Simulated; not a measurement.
# SnN₄H₈: one molecule under many settings, part 2 of 2

Gaussian basis; the settings change from run to run. The steps go on from the part before.

## Step 8: rPW86-PBE/def2-mTZVP

Set apart from the defaults: D3(BJ) dispersion, high accuracy.

in.yaml

```yaml
crystal:
  periodic: [false, false, false]
  atoms:
    - {symbol: N, position_ang: [-2.000004, 0.174404, 0.195048]}
    - {symbol: Sn, position_ang: [0.001648, -0.002705, 0.001112]}
    - {symbol: N, position_ang: [0.407227, -1.634272, 1.118723]}
    - {symbol: N, position_ang: [0.949819, -0.412899, -1.733320]}
    - {symbol: N, position_ang: [0.649310, 1.862020, 0.424077]}
    - {symbol: H, position_ang: [-2.401690, 0.935100, -0.336660]}
    - {symbol: H, position_ang: [-2.513161, -0.670108, -0.019855]}
    - {symbol: H, position_ang: [1.390590, -1.863604, 1.175114]}
    - {symbol: H, position_ang: [0.034951, -1.595435, 2.058217]}
    - {symbol: H, position_ang: [0.717170, -1.313889, -2.129285]}
    - {symbol: H, position_ang: [0.826635, 0.290843, -2.449048]}
    - {symbol: H, position_ang: [0.302584, 2.232235, 1.299005]}
    - {symbol: H, position_ang: [1.655422, 1.963610, 0.411771]}
basis:
  gaussian: {orbitals: def2-mTZVP}
hamiltonian: {xc: {name: rPW86-PBE}, dispersion: d3bj}
accuracy: high
output: {forces: true}
```

The run is started by

```
> dft run in.yaml --threads 2 --pin off --events-out ev --progress --plain --max-ram 32768MiB --backend cpu
```

Log (excerpt; [...] marks lines left out):

```text
Functional definition: rPW86-PBE
  name "rPW86-PBE"
  cite "Murray, Lee & Langreth, J. Chem. Theory Comput. 5, 2754 (2009) doi:10.1021/ct900365q"
  cite "Perdew, Burke & Ernzerhof, Phys. Rev. Lett. 77, 3865 (1996) doi:10.1103/PhysRevLett.77.3865"
  parent pbe
[...]
2851 factors; integrals over basis functions are off by at most 1.5e-8 eV
[...]
mean field -11942.82362727 eV, -438.8906731654 hartree, gradient 2.9e-8 eV, S^2 0.000000; 0 other end points of the search recorded, 0 dependent functions left out
[...]
reference -11942.82364549 eV, -438.8906738350 hartree; 29, 29 occupied and 107, 107 virtual orbitals, 2851 factors
Total energy: -11943.09521234 eV, -438.9006537327 hartree
Atom 0 at    -2.000004     0.174404     0.195048 Å, force    -0.537102     0.124220     0.440611 eV/Å
Atom 1 at     0.001648    -0.002705     0.001112 Å, force    -0.000047    -0.000016     0.000019 eV/Å
[...]
Atom 3 at     0.949819    -0.412899    -1.733320 Å, force     0.621892    -0.105374    -0.316696 eV/Å
Atom 4 at     0.649310     1.862020     0.424077 Å, force     0.004655     0.678104    -0.196700 eV/Å
Atom 5 at    -2.401690     0.935100    -0.336660 Å, force    -0.192479     0.281879    -0.210177 eV/Å
Atom 6 at    -2.513161    -0.670108    -0.019855 Å, force    -0.233978    -0.312189    -0.092850 eV/Å
Atom 7 at     1.390590    -1.863604     1.175114 Å, force     0.380544    -0.108802     0.055392 eV/Å
Atom 8 at     0.034951    -1.595435     2.058217 Å, force    -0.119724    -0.009498     0.381956 eV/Å
Atom 9 at     0.717170    -1.313889    -2.129285 Å, force    -0.082165    -0.343150    -0.191241 eV/Å
Atom 10 at     0.826635     0.290843    -2.449048 Å, force    -0.041392     0.251693    -0.309990 eV/Å
Atom 11 at     0.302584     2.232235     1.299005 Å, force    -0.106126     0.169573     0.346016 eV/Å
Atom 12 at     1.655422     1.963610     0.411771 Å, force     0.393984     0.070111     0.018801 eV/Å
Dipole moment:     0.000028     0.000029     0.000004 e Å
```

It took 18 s on 2 threads of AMD EPYC 7R13, shared host; peak memory 0.69 GiB.

Largest force 0.706 eV/Å, dipole 0.00 D.

## Step 9: wPBEh/def2-mTZVP

in.yaml, as its differences from that of step 8:

```diff
@@ -18,4 +18,3 @@
   gaussian: {orbitals: def2-mTZVP}
-hamiltonian: {xc: {name: rPW86-PBE}, dispersion: d3bj}
-accuracy: high
+hamiltonian: {xc: {name: wPBEh}}
 output: {forces: true}
```

Same command.

Log (excerpt; [...] marks lines left out):

```text
Functional definition: wPBEh
  name "wPBEh"
  cite "Heyd, Scuseria & Ernzerhof, J. Chem. Phys. 118, 8207 (2003) doi:10.1063/1.1564060"
  cite "Krukau, Vydrov, Izmaylov & Scuseria, J. Chem. Phys. 125, 224106 (2006) doi:10.1063/1.2404663"
  cite "Heyd & Scuseria, J. Chem. Phys. 120, 7274 (2004) doi:10.1063/1.1668634"
  cite "Ernzerhof & Perdew, J. Chem. Phys. 109, 3313 (1998) doi:10.1063/1.476928"
  cite "Perdew, Burke & Ernzerhof, Phys. Rev. Lett. 77, 3865 (1996) doi:10.1103/PhysRevLett.77.3865"
  parent pbe
[...]
1338 factors; integrals over basis functions are off by at most 1.1e-3 eV
150 factors; integrals over basis functions are off by at most 2.3e-7 eV
[...]
mean field -11918.09592310 eV, -437.9819467984 hartree, gradient 1.1e-5 eV, S^2 0.000000; 0 other end points of the search recorded, 0 dependent functions left out
[...]
Atom 3 at     0.949819    -0.412899    -1.733320 Å, force     0.154541    -0.027830    -0.087685 eV/Å
Atom 4 at     0.649310     1.862020     0.424077 Å, force     0.005832     0.175033    -0.042431 eV/Å
Atom 5 at    -2.401690     0.935100    -0.336660 Å, force    -0.066078     0.044150    -0.041545 eV/Å
Atom 6 at    -2.513161    -0.670108    -0.019855 Å, force    -0.072695    -0.047436    -0.023381 eV/Å
Atom 7 at     1.390590    -1.863604     1.175114 Å, force     0.071409    -0.037988     0.036064 eV/Å
Atom 8 at     0.034951    -1.595435     2.058217 Å, force    -0.004479    -0.022607     0.086174 eV/Å
Atom 9 at     0.717170    -1.313889    -2.129285 Å, force    -0.007527    -0.060965    -0.065857 eV/Å
Atom 10 at     0.826635     0.290843    -2.449048 Å, force    -0.001004     0.031560    -0.084524 eV/Å
Atom 11 at     0.302584     2.232235     1.299005 Å, force     0.001223     0.054109     0.070162 eV/Å
Atom 12 at     1.655422     1.963610     0.411771 Å, force     0.077839     0.038705     0.020700 eV/Å
Dipole moment:     0.000032     0.000031     0.000005 e Å
```

Wall time 4.2 s (2 threads of AMD EPYC 7R13, shared host); peak memory 0.39 GiB.

Largest force 0.180 eV/Å, dipole 0.00 D.

## Step 10: B2GP-PLYP/ANO-RCC-VTZP

Set apart from the defaults: charge -1, multiplicity 2, the search for lower states set to light.

in.yaml, as its differences from that of step 9:

```diff
@@ -17,4 +17,7 @@
 basis:
-  gaussian: {orbitals: def2-mTZVP}
-hamiltonian: {xc: {name: wPBEh}}
+  gaussian: {orbitals: ANO-RCC-VTZP}
+total_charge: -1
+magnetization: {spin_polarized: true, initial_magnetization: 1}
+hamiltonian: {xc: {name: B2GP-PLYP}}
+scf: {lower_state_search: light}
 output: {forces: true}
```

The run is started by

```
> dft run in.yaml --threads 2 --pin off --events-out ev --progress --plain --max-ram 32768MiB --backend cuda --devices 0, --max-vram 18GiB
```

Log (excerpt; [...] marks lines left out):

```text
Functional definition: B2GP-PLYP
  name "B2GP-PLYP"
  cite "Karton, Tarnopolsky, Lamère, Schatz & Martin, J. Phys. Chem. A 112, 12868 (2008) doi:10.1021/jp801805p"
  cite "Becke, Phys. Rev. A 38, 3098 (1988) doi:10.1103/PhysRevA.38.3098"
  cite "Lee, Yang & Parr, Phys. Rev. B 37, 785 (1988) doi:10.1103/PhysRevB.37.785"
[...]
1902 factors; integrals over basis functions are off by at most 1.0e-3 eV
[...]
mean field -174125.28141501 eV, -6398.9860656468 hartree, gradient 4.5e-6 eV, S^2 0.751056; 4 other end points of the search recorded, 0 dependent functions left out
22 core orbitals not correlated: weight in the atoms' cores, before any rotation towards them, 1.000 or more for the frozen orbitals, at most 0.000 for the correlated occupied ones
reference -174125.28153522 eV, -6398.9860700645 hartree; 22, 21 occupied and 256, 257 virtual orbitals, 1902 factors
[...]
Atom 3 at     0.949819    -0.412899    -1.733320 Å, force     0.425377    -0.083332    -0.272914 eV/Å
Atom 4 at     0.649310     1.862020     0.424077 Å, force     0.032028     0.501474    -0.101474 eV/Å
Atom 5 at    -2.401690     0.935100    -0.336660 Å, force    -0.028911     0.057892    -0.109029 eV/Å
Atom 6 at    -2.513161    -0.670108    -0.019855 Å, force    -0.039451    -0.090591    -0.079660 eV/Å
Atom 7 at     1.390590    -1.863604     1.175114 Å, force     0.118224     0.024854     0.034722 eV/Å
Atom 8 at     0.034951    -1.595435     2.058217 Å, force    -0.005803     0.049664     0.116153 eV/Å
Atom 9 at     0.717170    -1.313889    -2.129285 Å, force    -0.081391    -0.082847    -0.052077 eV/Å
Atom 10 at     0.826635     0.290843    -2.449048 Å, force    -0.071010     0.066597    -0.082063 eV/Å
Atom 11 at     0.302584     2.232235     1.299005 Å, force    -0.008738    -0.000547     0.125423 eV/Å
Atom 12 at     1.655422     1.963610     0.411771 Å, force     0.115852    -0.025455     0.044417 eV/Å
Dipole moment:    -0.000062     0.000011    -0.000024 e Å
```

Wall time 43 s (1 × H100 (card shared with other runs) with 2 threads of AMD EPYC 7R13, shared host); peak host memory 2.5 GiB.

Largest force 0.513 eV/Å, ⟨S²⟩ 0.751.

## Step 11: The runs in one table

| level | charge | multiplicity | geometry | functions | energy (eV) | time |
| --- | --- | --- | --- | --- | --- | --- |
| r2SCANh/def2-SVP | 1 | 2 | shaken | 122 | -11901.466 | 43 s |
| B3LYP/def2-SVP | 0 | 1 | relaxed | 122 | -11919.799 | 4.1 s |
| PBEsol/def2-TZVPD | 0 | 1 | shaken | 276 | -11888.638 | 6 s |
| MP2/def2-SVP | 0 | 1 | scaled | 122 | -11875.133 | 4.2 s |
| SVWN5/ANO-RCC-VTZP | 0 | 1 | shaken | 300 | -173955.611 | 9 s |
| B97M-V/x2c-TZVPPall | 0 | 1 | relaxed | 296 | -174142.655 | 14 s |
| rPW86-PBE/def2-mTZVP | 0 | 1 | relaxed | 136 | -11943.095 | 18 s |
| wPBEh/def2-mTZVP | 0 | 1 | relaxed | 136 | -11918.096 | 4.2 s |
| B2GP-PLYP/ANO-RCC-VTZP | -1 | 2 | relaxed | 300 | -174141.456 | 43 s |

## Step 12: What came out

The summary covers parts 1 to 2.

| quantity | value |
| --- | --- |
| runs | 9 |
| quickest | B3LYP/def2-SVP, 4.1 s |
| slowest | r2SCANh/def2-SVP, 43 s |
| spread of total energies, same state and geometry | 162224.6 eV |
| dipole, same state and geometry | 0.00 to 0.00 D |

In words: r2SCANh/def2-SVP took 11 times as long as B3LYP/def2-SVP. The jobs differ in tasks and options as well as level. Total energies at one charge and spin differ by 162225 eV between levels, so only differences within one level mean anything. Some of these runs are scalar-relativistic and others not, which shifts the totals of all-electron atoms past neon by eV; core potentials, where a basis has them, take the core out of the total altogether. At the PBE0-D4/def2-TZVP geometry and in the same state, runs without warnings or point charges leave forces up to 0.71 eV/Å (rPW86-PBE/def2-mTZVP), against 4.6 eV/Å where the atoms were moved.
